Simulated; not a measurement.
# Ta3Ru: under pressure

The task, for Ta3Ru: put it under pressure.

Computed with an electronic-structure code (DFT PBEsol, scalar-relativistic, plane waves, PAW, unless a step's input says otherwise).

2 further runs of the same task are left out: 2 set aside as unsound or not needed.

## Step 1: The system as given

It takes space group Fm-3m (No. 225, cubic). Conventional cell: a = 6.396 Å, b = 6.396 Å, c = 6.396 Å, α = 90.00°, β = 90.00°, γ = 90.00°. Ta (site symmetry -43m) is surrounded by 4 Ta at 2.77 Å and 4 Ru at 2.77 Å. Ta (site symmetry m-3m) has 8 Ta at 2.77 Å as nearest neighbours. Ru (site symmetry m-3m) has 8 Ta at 2.77 Å as nearest neighbours.

Structure file:

```xyz
4
Lattice="0.0000 3.1979 3.1979 3.1979 0.0000 3.1979 3.1979 3.1979 0.0000" Properties=species:S:1:pos:R:3 pbc="T T T"
Ta    1.5989    1.5989    1.5989
Ta    4.7968    4.7968    4.7968
Ta    3.1979    3.1979    3.1979
Ru    0.0000    0.0000    0.0000
```

It goes back to an entry of the Materials Project, which need not be the stable form.

It is the result of an earlier relaxation at this level (volume 16.35 Å³/atom; gap on the mesh: none (metal)).

## Step 2: The cell under 2 GPa

What is minimised here is the enthalpy; the energy can go up as the cell is squeezed.

input.yaml

```yaml
crystal:
  lattice:
    - [0.0, 3.1978615643, 3.1978615643]
    - [3.1978615643, 0.0, 3.1978615643]
    - [3.1978615643, 3.1978615643, 0.0]
  atoms:
    - { symbol: Ta, position: [0.25, 0.25, 0.25] }
    - { symbol: Ta, position: [0.75, 0.75, 0.75] }
    - { symbol: Ta, position: [0.5, 0.5, 0.5] }
    - { symbol: Ru, position: [0.0, 0.0, 0.0] }
basis:
  ecutwfc: 420
kpoints:
  mp_grid: { grid: [12, 12, 12] }
hamiltonian:
  xc: pbesol
scf:
  occupations: { method: fermi_dirac, width: 0.15 }
output:
  forces: true
  stress: true
  eigenvalues: true
relax:
  adjacent_minimum: "off"
  f_tol: 0.001
  max_steps: 60
  cell: { stress_tol: 0.02, p_target: 2.0 }
```

The run is started by

```bash
$ dft run input.yaml --threads 1 --pin off --max-ram 3072MiB --backend cpu --events-out ev --progress --plain --runs-dir out
```

The program printed:

```text
Warning: RAYON_NUM_THREADS=1 ignored (pool sized by the plan → 1); use --threads N
band count auto-derived: 34 (N_el = 55.0; filled up to band 28; 33 by the electrons, moments and atoms)
Engine: dft, aarch64-unknown-linux-gnu
Pseudopotentials: kind: paw
Pseudopotential: Ta, paw, valence charge 13, recommended cutoff 420 eV (normal), Ta.paw
Pseudopotential: Ru, paw, valence charge 16, recommended cutoff 420 eV (normal), Ru.paw
Functional definition: PBEsol
  exchange = pbesol_x
  correlation = pbesol_c
Crystal: 4 atoms, lattice volume = 65.405 Å³
Basis set: ecut = 420 eV, 1243 PW (Γ), exchange–correlation on 64×64×64 points (8 copies of the dense FFT grid, shifted against one another)
Bands: 34, of which v1, the nominal top of the filled ones, is band 28 counted from 1 (27 counted from 0)
Symmetry: 48 space group operations
Space group: Fm-3m (ITA 225), of the structure as read, at distance tolerance 4.0e-5 Å
k-points: 72 of 1728
Non-local potential: Ta, projectors of the file, l = 0: 3, l = 1: 2, l = 2: 2, l = 3: 1
Non-local potential: Ru, projectors of the file, l = 0: 3, l = 1: 2, l = 2: 2, l = 3: 1
PAW form: soft (Blöchl's): semilocal exchange-correlation on the pseudo side does not see the compensation charge
PAW frozen core: Ta, regenerated for the run's functional, and the local potential with it (the file was generated under x = pbe(κ = 0.804, μ = 0.2195149727645171), c = pbe(β = 0.06672455060314922))
PAW frozen core: Ru, regenerated for the run's functional, and the local potential with it (the file was generated under x = pbe(κ = 0.804, μ = 0.2195149727645171), c = pbe(β = 0.06672455060314922))
PAW one-centre angular grid: Ta, 590 points (default); XC on 64 Gauss nodes
PAW one-centre angular grid: Ru, 590 points (default); XC on 64 Gauss nodes
Initial density: superposition of atomic densities (neutral atoms: chi_scale 0, normalization atom), corrected by the library's trained network
Initial wavefunctions: pseudopotential atomic-orbital guess
Functional: x = pbesol(κ = 0.804, μ = 0.12345679012345678), c = pbesol(β = 0.046)
SCF iter   1: F=—  HF=-35236.965654 eV  |F-HF|=—  |Δ(HF+E_count)|=         —  Δρ=9.95e-3  dr2=1.05e-1  ethr=1.77e-3  ⟨swp⟩=4.9  Hψ=8668  notcnv=0
preconditioner: auto → Kerker (q_TF=auto, 2.651 Å⁻¹)  [metal: Δε(μ)=0.025 eV  Ē_g=4.879 eV  σ=0.150 eV  W_gap=0.04  n_scr=14 (ndim 8)  ℏωp=22.0 eV  f_vac=0.000  D(μ)=2.30/eV (n_scr^D=14)]
SCF iter   2: F=—  HF=-35236.956455 eV  |F-HF|=—  |Δ(HF+E_count)|=   9.20e-3  Δρ=4.47e-3  dr2=2.20e-2  ethr=1.91e-4  ⟨swp⟩=1.0  Hψ=3024  notcnv=0
SCF iter   3: F=—  HF=-35236.953844 eV  |F-HF|=—  |Δ(HF+E_count)|=   2.61e-3  Δρ=5.34e-4  dr2=1.78e-4  ethr=4.01e-5  ⟨swp⟩=2.0  Hψ=2932  notcnv=0
SCF iter   4: F=—  HF=-35236.953814 eV  |F-HF|=—  |Δ(HF+E_count)|=   2.94e-5  Δρ=7.37e-5  dr2=1.34e-6  ethr=3.23e-7  ⟨swp⟩=2.0  Hψ=4247  notcnv=0
SCF iter   5: F=—  HF=-35236.953814 eV  |F-HF|=—  |Δ(HF+E_count)|=   4.83e-7  Δρ=3.21e-5  dr2=9.31e-7  ethr=2.44e-9  ⟨swp⟩=2.0  Hψ=4585  notcnv=0
SCF iter   6: F=-35236.953814 eV  HF=-35236.953814 eV  |F-HF|=7.33e-9  |Δ(HF+E_count)|=   7.01e-8  Δρ=4.71e-6  dr2=1.25e-8  ethr=1.82e-10  ⟨swp⟩=3.9  Hψ=9997  notcnv=0
SCF 1 converged in 6 iterations: F = -35236.953814 eV  dr2 = 1.25e-8
relax step   1: F+E_penalty+E_count = -35236.95381371 eV  Δ(F+E_penalty+E_count) = +0.000e0 eV  max|allowed force component| = 1.272e-17 eV/Å  Δτ_max = 0.0000 Å  P = -0.002 GPa  Ω = 65.405 Å³  (6 SCF iters, dr2 threshold 1.00e-7 eV, accepted)
Crystal: 4 atoms, lattice volume = 63.459 Å³
Initial density: handed on by an earlier stage of this run
Initial wavefunctions: those handed on with the density
iter 1 solved again at ethr=2.68e-4 eV; its pass at ethr=3.10e-3 eV (dr2=1.48e-1 eV) is discarded
SCF iter   1: F=—  HF=-35236.922594 eV  |F-HF|=—  |Δ(HF+E_count)|=         —  Δρ=9.80e-3  dr2=1.35e-1  ethr=2.68e-4  ⟨swp⟩=1.0  Hψ=11584  notcnv=0
preconditioner: auto → Kerker (q_TF=auto, 2.664 Å⁻¹)  [metal: Δε(μ)=0.038 eV  Ē_g=5.028 eV  σ=0.150 eV  W_gap=0.06  n_scr=14 (ndim 8)  ℏωp=22.4 eV  f_vac=0.000  D(μ)=2.17/eV (n_scr^D=14)]
SCF iter   2: F=—  HF=-35236.912235 eV  |F-HF|=—  |Δ(HF+E_count)|=   1.04e-2  Δρ=4.58e-3  dr2=3.21e-2  ethr=2.45e-4  ⟨swp⟩=1.0  Hψ=2448  notcnv=0
SCF iter   3: F=—  HF=-35236.908747 eV  |F-HF|=—  |Δ(HF+E_count)|=   3.49e-3  Δρ=6.36e-4  dr2=3.89e-4  ethr=5.84e-5  ⟨swp⟩=1.2  Hψ=2464  notcnv=0
SCF iter   4: F=—  HF=-35236.908672 eV  |F-HF|=—  |Δ(HF+E_count)|=   7.45e-5  Δρ=7.98e-5  dr2=1.57e-6  ethr=7.07e-7  ⟨swp⟩=2.0  Hψ=4096  notcnv=0
SCF iter   5: F=—  HF=-35236.908673 eV  |F-HF|=—  |Δ(HF+E_count)|=   5.10e-7  Δρ=2.25e-5  dr2=6.42e-7  ethr=2.86e-9  ⟨swp⟩=2.0  Hψ=4569  notcnv=0
SCF iter   6: F=-35236.908673 eV  HF=-35236.908673 eV  |F-HF|=8.29e-9  |Δ(HF+E_count)|=   6.12e-8  Δρ=4.09e-6  dr2=1.15e-8  ethr=7.27e-10  ⟨swp⟩=5.1  Hψ=8954  notcnv=0
SCF 2 converged in 6 iterations: F = -35236.908673 eV  dr2 = 1.15e-8
relax step   2: F+E_penalty+E_count = -35236.90867293 eV  Δ(F+E_penalty+E_count) = +4.514e-2 eV  max|allowed force component| = 9.657e-17 eV/Å  Δτ_max = 0.0000 Å  P = +7.748 GPa  Ω = 63.459 Å³  energy of the carried Pulay correction = +6.930e-4 eV  (6 SCF iters, dr2 threshold 4.00e-7 eV, rejected (line search))
Crystal: 4 atoms, lattice volume = 64.891 Å³
iter 1 solved again at ethr=1.39e-4 eV; its pass at ethr=3.10e-3 eV (dr2=7.66e-2 eV) is discarded
SCF iter   1: F=—  HF=-35236.958982 eV  |F-HF|=—  |Δ(HF+E_count)|=         —  Δρ=7.43e-3  dr2=7.99e-2  ethr=1.39e-4  ⟨swp⟩=1.0  Hψ=11393  notcnv=0
preconditioner: auto → Kerker (q_TF=auto, 2.654 Å⁻¹)  [metal: Δε(μ)=0.042 eV  Ē_g=4.938 eV  σ=0.150 eV  W_gap=0.07  n_scr=14 (ndim 8)  ℏωp=22.1 eV  f_vac=0.000  D(μ)=2.38/eV (n_scr^D=14)]
SCF iter   2: F=—  HF=-35236.952942 eV  |F-HF|=—  |Δ(HF+E_count)|=   6.04e-3  Δρ=3.39e-3  dr2=1.84e-2  ethr=1.39e-4  ⟨swp⟩=1.0  Hψ=2448  notcnv=0
SCF iter   3: F=—  HF=-35236.950969 eV  |F-HF|=—  |Δ(HF+E_count)|=   1.97e-3  Δρ=4.91e-4  dr2=2.57e-4  ethr=3.34e-5  ⟨swp⟩=1.1  Hψ=2454  notcnv=0
SCF iter   4: F=—  HF=-35236.950923 eV  |F-HF|=—  |Δ(HF+E_count)|=   4.56e-5  Δρ=6.75e-5  dr2=1.30e-6  ethr=4.67e-7  ⟨swp⟩=2.0  Hψ=4269  notcnv=0
SCF iter   5: F=—  HF=-35236.950921 eV  |F-HF|=—  |Δ(HF+E_count)|=   1.65e-6  Δρ=2.25e-5  dr2=6.49e-7  ethr=2.37e-9  ⟨swp⟩=2.1  Hψ=4557  notcnv=0
SCF iter   6: F=—  HF=-35236.950921 eV  |F-HF|=—  |Δ(HF+E_count)|=   5.83e-8  Δρ=4.79e-6  dr2=3.42e-8  ethr=1.18e-9  ⟨swp⟩=1.0  Hψ=2453  notcnv=0
SCF iter   7: F=—  HF=-35236.950921 eV  |F-HF|=—  |Δ(HF+E_count)|=   4.28e-9  Δρ=1.50e-6  dr2=3.14e-9  ethr=6.22e-11  ⟨swp⟩=1.0  Hψ=2448  notcnv=0
SCF iter   8: F=—  HF=-35236.950921 eV  |F-HF|=—  |Δ(HF+E_count)|=  3.06e-10  Δρ=1.07e-7  dr2=1.46e-11  ethr=5.71e-12  ⟨swp⟩=1.4  Hψ=2551  notcnv=0
SCF iter   9: F=-35236.950921 eV  HF=-35236.950921 eV  |F-HF|=7.28e-12  |Δ(HF+E_count)|=  7.28e-12  Δρ=1.70e-8  dr2=1.60e-13  ethr=1.00e-12  ⟨swp⟩=6.0  Hψ=10045  notcnv=0
SCF 3 converged in 9 iterations: F = -35236.950921 eV  dr2 = 1.60e-13
relax step   3: F+E_penalty+E_count = -35236.95092127 eV  Δ(F+E_penalty+E_count) = +2.892e-3 eV  max|allowed force component| = 1.087e-16 eV/Å  Δτ_max = 0.0000 Å  P = +1.931 GPa  Ω = 64.891 Å³  energy of the carried Pulay correction = +1.810e-4 eV  (9 SCF iters, accepted)
Crystal: 4 atoms, lattice volume = 64.873 Å³
iter 1 solved again at ethr=2.25e-8 eV; its pass at ethr=3.10e-3 eV (dr2=1.24e-5 eV) is discarded
SCF iter   1: F=—  HF=-35236.950706 eV  |F-HF|=—  |Δ(HF+E_count)|=         —  Δρ=9.29e-5  dr2=1.25e-5  ethr=2.25e-8  ⟨swp⟩=2.0  Hψ=9173  notcnv=0
preconditioner: auto → Kerker (q_TF=auto, 2.654 Å⁻¹)  [metal: Δε(μ)=0.023 eV  Ē_g=4.928 eV  σ=0.150 eV  W_gap=0.04  n_scr=14 (ndim 8)  ℏωp=22.1 eV  f_vac=0.000  D(μ)=2.32/eV (n_scr^D=14)]
SCF iter   2: F=—  HF=-35236.950707 eV  |F-HF|=—  |Δ(HF+E_count)|=   1.70e-6  Δρ=4.24e-5  dr2=2.84e-6  ethr=2.25e-8  ⟨swp⟩=1.0  Hψ=2448  notcnv=0
SCF iter   3: F=—  HF=-35236.950706 eV  |F-HF|=—  |Δ(HF+E_count)|=   1.53e-6  Δρ=6.20e-6  dr2=4.15e-8  ethr=5.17e-9  ⟨swp⟩=1.1  Hψ=2456  notcnv=0
iter 4 did not close the SCF: its close was put off for the readings that it lacked (scf_convergence_deferred on its scf_iter line)
SCF iter   4: F=-35236.950706 eV  HF=-35236.950706 eV  |F-HF|=1.46e-11  |Δ(HF+E_count)|=   7.26e-9  Δρ=8.62e-7  dr2=1.77e-10  ethr=7.55e-11  ⟨swp⟩=2.0  Hψ=4125  notcnv=0
iter 5 did not close the SCF: its close was put off for the readings that it lacked (scf_convergence_deferred on its scf_iter line)
SCF iter   5: F=-35236.950706 eV  HF=-35236.950706 eV  |F-HF|=1.46e-11  |Δ(HF+E_count)|=  2.18e-11  Δρ=2.06e-7  dr2=2.68e-11  ethr=1.00e-12  ⟨swp⟩=2.2  Hψ=4041  notcnv=0
SCF iter   6: F=-35236.950706 eV  HF=-35236.950706 eV  |F-HF|=1.46e-11  |Δ(HF+E_count)|=  1.46e-11  Δρ=6.93e-8  dr2=3.73e-12  ethr=1.00e-12  ⟨swp⟩=1.3  Hψ=5317  notcnv=0
SCF 4 converged in 6 iterations: F = -35236.950706 eV  dr2 = 3.73e-12
relax step   4: F+E_penalty+E_count = -35236.95070593 eV  Δ(F+E_penalty+E_count) = +2.153e-4 eV  max|allowed force component| = 1.197e-16 eV/Å  Δτ_max = 0.0000 Å  P = +2.001 GPa  Ω = 64.873 Å³  energy of the carried Pulay correction = +1.874e-4 eV  (6 SCF iters, dr2 threshold 1.17e-8 eV, accepted)
Initial wavefunctions: pseudopotential atomic-orbital guess (no wavefunctions were taken with the density)
iter 1 solved again at ethr=7.72e-8 eV; its pass at ethr=3.10e-3 eV (dr2=4.25e-5 eV) is discarded
SCF iter   1: F=—  HF=-35236.950531 eV  |F-HF|=—  |Δ(HF+E_count)|=         —  Δρ=1.38e-5  dr2=1.65e-8  ethr=7.72e-8  ⟨swp⟩=3.6  Hψ=15889  notcnv=0
preconditioner: auto → Kerker (q_TF=auto, 2.654 Å⁻¹)  [metal: Δε(μ)=0.022 eV  Ē_g=4.928 eV  σ=0.150 eV  W_gap=0.04  n_scr=14 (ndim 8)  ℏωp=22.1 eV  f_vac=0.000  D(μ)=2.32/eV (n_scr^D=14)]
SCF iter   2: F=—  HF=-35236.950532 eV  |F-HF|=—  |Δ(HF+E_count)|=   1.60e-6  Δρ=7.37e-6  dr2=4.39e-9  ethr=3.01e-11  ⟨swp⟩=3.0  Hψ=5051  notcnv=0
SCF iter   3: F=—  HF=-35236.950532 eV  |F-HF|=—  |Δ(HF+E_count)|=   1.78e-9  Δρ=8.02e-7  dr2=1.33e-10  ethr=7.98e-12  ⟨swp⟩=3.0  Hψ=4440  notcnv=0
SCF iter   4: F=—  HF=-35236.950532 eV  |F-HF|=—  |Δ(HF+E_count)|=  4.37e-11  Δρ=2.04e-7  dr2=1.93e-11  ethr=1.00e-12  ⟨swp⟩=1.0  Hψ=2448  notcnv=0
iter 5 did not close the SCF: its close was put off for the readings that it lacked (scf_convergence_deferred on its scf_iter line)
SCF iter   5: F=-35236.950532 eV  HF=-35236.950532 eV  |F-HF|=7.28e-12  |Δ(HF+E_count)|=    0.00e0  Δρ=2.64e-8  dr2=3.87e-13  ethr=1.00e-12  ⟨swp⟩=1.0  Hψ=2448  notcnv=0
iter 6 did not close the SCF: its close was put off for the readings that it lacked (scf_convergence_deferred on its scf_iter line)
SCF iter   6: F=-35236.950532 eV  HF=-35236.950532 eV  |F-HF|=7.28e-12  |Δ(HF+E_count)|=  7.28e-12  Δρ=3.84e-9  dr2=5.50e-15  ethr=1.00e-12  ⟨swp⟩=1.0  Hψ=2448  notcnv=0
iter 7 did not close the SCF: its close was put off for the readings that it lacked (scf_convergence_deferred on its scf_iter line)
SCF iter   7: F=-35236.950532 eV  HF=-35236.950532 eV  |F-HF|=7.28e-12  |Δ(HF+E_count)|=    0.00e0  Δρ=1.41e-9  dr2=1.56e-15  ethr=1.00e-12  ⟨swp⟩=1.0  Hψ=2448  notcnv=0
iter 8 did not close the SCF: its close was put off for the readings that it lacked (scf_convergence_deferred on its scf_iter line)
SCF iter   8: F=-35236.950532 eV  HF=-35236.950532 eV  |F-HF|=0.00e0  |Δ(HF+E_count)|=  7.28e-12  Δρ=2.49e-10  dr2=3.28e-17  ethr=1.00e-12  ⟨swp⟩=1.0  Hψ=2448  notcnv=0
SCF iter   9: F=-35236.950532 eV  HF=-35236.950532 eV  |F-HF|=7.28e-12  |Δ(HF+E_count)|=  7.28e-12  Δρ=1.55e-10  dr2=1.73e-17  ethr=1.00e-12  ⟨swp⟩=2.0  Hψ=6452  notcnv=0
SCF 5 converged in 9 iterations: F = -35236.950532 eV  dr2 = 1.73e-17
relax step   5: F+E_penalty+E_count = -35236.95053245 eV  Δ(F+E_penalty+E_count) = +1.735e-4 eV  max|allowed force component| = 1.104e-16 eV/Å  Δτ_max = 0.0000 Å  P = +1.999 GPa  Ω = 64.873 Å³  stress off target by 1.34e-3 GPa  SCF on the basis re-selected at this cell (its energy is not comparable with the rows above)  (9 SCF iters)
basis re-selected at this cell: Δ(F+E_penalty+E_count) = +1.735e-4 eV, ΔP = -0.002 GPa vs the last step (what re-selecting the basis moved, of the pressure what is left beyond the Pulay correction that the steps carried, after the strain that the cell walked since its last selection, with what the two solves' SCF thresholds leave and, on support functions, any second-order correction that the steps lacked; it is no measure of the basis error at this ecutwfc). This SCF's stress stands 1.34e-3 GPa from its target on what of the cell is left free (relax.cell.stress_tol is 2.00e-2 GPa) and its largest allowed force component is 1.10e-16 eV/Å (relax.f_tol is 1.00e-3 eV/Å): within both
SCF converged after 9 iterations
Free energy (F): -35236.950532 eV
Harris-Foulkes:  -35236.950532 eV  (|F-HF|=7.28e-12)
Internal energy: -35236.771808 eV  (E = F + TS)
E sigma→0 (E₀):  -35236.861170 eV
Entropy (-TS):   -0.178725 eV (-44.681 meV/atom)
Fermi energy:    20.625604 eV
--- Per-component energies (eV) ---
  E_band       = -342.703208
  E_kinetic    = 1616.811308
  E_local      = -2966.162870  (includes V_loc(G=0)·N_el)
  E_nonlocal   = 398.394608
  E_hartree    = 1014.938002
  E_xc         = -842.424005
  E_vxc        = -852.717240  (∫ρ·V_xc dr)
  E_paw        = -28217.868131  (= ΣΔE_a)
  E_vpaw       = -568.905284  (= ΣTr[D̂ρ^β])
  E_aug_tail   = 0.000266  (compensation charges beyond the density's cutoff)
  E_ewald      = -6241.355222
  E_core_change = 0.894235  (= ΣΔE_core)
  E_smearing   = -0.178725  (= −TS)
  E_closure    = -0.000000  (closes the sum)
  Σ components = -35236.950532   (vs F -35236.950532, Δ=0.00e0)
--- Forces (eV/Å), atoms counted from 1 ---
  atom   1  Ta     0.00000000     0.00000000     0.00000000
  atom   2  Ta    -0.00000000    -0.00000000    -0.00000000
  atom   3  Ta     0.00000000     0.00000000     0.00000000
  atom   4  Ru    -0.00000000     0.00000000     0.00000000
  max |Σ_I F_I| component: 2.31e-17 eV/Å
--- Stress (GPa, compression-positive) ---
        1.998659       0.000000      -0.000000
        0.000000       1.998659       0.000000
        0.000000       0.000000       1.998659
  P = ⅓ Tr σ = 1.9987 GPa (19.987 kbar)
--- Band table (eV; the first three rows and the last of 72) ---
  k-point 0: bands = ["-52.1007", "-46.8035", "-46.7493", "-46.0943", "-22.1217", "-22.1217", "-22.1217", "-13.4758", "-13.4758", "-13.4758", "-13.4454", "-13.4454", "-13.4454", "-12.5376", "-12.5376", "-12.5376", "12.2928", "15.6171", "15.6171", "17.8332", "17.8332", "17.8332", "18.7192", "18.7192", "18.7192", "20.4240", "20.4240", "20.4240", "21.6201", "21.6201", "25.2841", "25.2841", "25.7831", "25.7831"]
  k-point 1: bands = ["-52.1007", "-46.8021", "-46.7499", "-46.0952", "-22.1219", "-22.1219", "-22.1217", "-13.5341", "-13.5024", "-13.5024", "-13.4213", "-13.4213", "-13.3770", "-12.5486", "-12.5346", "-12.5346", "12.4160", "15.6959", "15.6959", "17.6440", "17.7991", "17.7991", "18.7289", "18.7368", "18.7368", "20.3718", "20.3718", "20.5063", "21.6363", "21.6363", "25.2198", "25.2198", "25.4446", "25.5605"]
  k-point 2: bands = ["-52.1006", "-46.7981", "-46.7519", "-46.0977", "-22.1223", "-22.1223", "-22.1215", "-13.5793", "-13.5391", "-13.5391", "-13.3915", "-13.3915", "-13.3101", "-12.5727", "-12.5262", "-12.5262", "12.7736", "15.9260", "15.9260", "17.2867", "17.7279", "17.7279", "18.6053", "18.7608", "18.7608", "20.1909", "20.1909", "20.7311", "21.7157", "21.7157", "23.9530", "24.9280", "24.9280", "25.2180"]
  k-point 71: bands = ["-52.0999", "-46.7687", "-46.7687", "-46.1132", "-22.1267", "-22.1218", "-22.1218", "-13.8182", "-13.5483", "-13.5483", "-13.4946", "-13.1874", "-13.1847", "-12.5603", "-12.5603", "-12.4511", "15.8789", "15.8789", "15.9329", "16.3132", "17.8831", "18.3305", "18.5839", "18.5839", "19.5594", "19.6018", "19.7446", "19.7446", "21.0892", "22.1271", "22.1271", "22.8650", "24.7363", "24.7980"]
--- Relaxed structure (4 steps of the walk, 3 accepted, 1 SCFs on fresh bases) ---
  F+E_penalty+E_count = -35236.95053245 eV   max|allowed force component| = 1.104e-16 eV/Å   (the final SCF, on the basis selected at the relaxed cell)
  cell:  # Å, volume = 64.8727 Å³
    - [7.643058049343384e-35, 3.1891679479410793, 3.1891679479410793]
    - [3.1891679479410793, 1.4489964218546835e-34, 3.1891679479410793]
    - [3.1891679479410793, 3.1891679479410793, 8.757670681539296e-35]
  atoms:
    - { symbol: Ta, position: [0.25, 0.25, 0.25] }
    - { symbol: Ta, position: [0.75, 0.75, 0.75] }
    - { symbol: Ta, position: [0.5, 0.5, 0.5] }
    - { symbol: Ru, position: [2.921096359772912e-36, 1.117466392664807e-36, -1.6134646336195353e-35] }
```

Run time: 52 s. Hardware: 1 thread of Arm Neoverse V1, shared host; peak memory 0.43 GiB.

Relaxation path:

| step | energy from step 1 (eV/cell) | largest force component (eV/Å) | pressure (GPa) | volume (Å³) |
| --- | --- | --- | --- | --- |
| 1 | 0.0000 | 0.0000 | 0.00 | 65.40 |
| 2 | 0.0451 | 0.0000 | 7.75 | 63.46 |
| 3 | 0.0029 | 0.0000 | 1.93 | 64.89 |
| 4 | 0.0031 | 0.0000 | 2.00 | 64.87 |
| 5 | 0.0033 | 0.0000 | 2.00 | 64.87 |

Step 1 is the start. Step 5 repeats the geometry before it on a plane-wave basis chosen anew for that cell, so its energy need not be comparable with the rows above. Step 2 was tried and not accepted.

Lengths and angles in the start's conventional setting:

«Before» is this run's own start.

|  | before | after | change |
| --- | --- | --- | --- |
| a (Å) | 6.396 | 6.378 | -0.3 % |
| b (Å) | 6.396 | 6.378 | -0.3 % |
| c (Å) | 6.396 | 6.378 | -0.3 % |
| volume (Å³/atom) | 16.35 | 16.22 | -0.8 % |
| shortest distance (Å) | 2.769 | 2.762 | -0.3 % |
| space group (0.01 Å) | Fm-3m | Fm-3m | same |

The run keeps the 48 symmetry operations of the start, so it could not have lowered the symmetry.

## Step 3: Phonons at Γ at 2 GPa

input.yaml

```yaml
crystal:
  lattice:
    - [0.0, 3.1891679479, 3.1891679479]
    - [3.1891679479, 0.0, 3.1891679479]
    - [3.1891679479, 3.1891679479, 0.0]
  atoms:
    - { symbol: Ta, position: [0.25, 0.25, 0.25] }
    - { symbol: Ta, position: [0.75, 0.75, 0.75] }
    - { symbol: Ta, position: [0.5, 0.5, 0.5] }
    - { symbol: Ru, position: [0.0, 0.0, 0.0] }
basis:
  ecutwfc: 420
kpoints:
  mp_grid: { grid: [12, 12, 12] }
hamiltonian:
  xc: pbesol
scf:
  occupations: { method: fermi_dirac, width: 0.15 }
output:
  eigenvalues: true
phonons:
  method: dfpt
  eigenvectors: true
```

The run is started by

```bash
$ dft run input.yaml --threads 1 --pin off --max-ram 3072MiB --backend cpu --events-out ev --progress --plain --runs-dir out
```

The program printed (excerpt; [...] marks lines left out):

```text
Warning: RAYON_NUM_THREADS=1 ignored (pool sized by the plan → 1); use --threads N
band count auto-derived: 34 (N_el = 55.0; filled up to band 28; 33 by the electrons, moments and atoms)
zone centre: on kpoints.mp_grid the ground state, and the responses unless they are solved on pairs of k-points, stand on 163 of the mesh's 1728 k-points, reduced under 8 symmetry operations, with k and −k counted as one. Each operation leaves every solved displacement unchanged or reverses it
[...]
  k mesh reduced under 8 symmetry operations, with k and −k counted as one. Each operation leaves every solved displacement unchanged or reverses it
  ASR residual: 7.411e-4 → 0.000e0 eV/Å²; symmetrization residual: 8.369e-6 eV/Å²
  ASR residual per site (eV/Å²): 4.33e-4 4.33e-4 9.48e-5 7.41e-4
  Γ frequencies (cm⁻¹): 0.00 0.00 0.00 162.64 162.64 162.64 187.61 187.61 187.61 191.28 191.28 191.28
  non-analytic LO–TO correction: not included (Born effective charges unavailable; polar crystals: no LO–TO splitting at Γ)
```

It took 2.9 min on 1 thread of Arm Neoverse V1, shared host; peak memory 1.3 GiB.

The optical modes at Γ, the three translations left out (i: imaginary):

```csv
cm⁻¹,THz,modes
163,4.88,3
188,5.62,3
191,5.73,3
```

(Continued in part 2 of 4.)
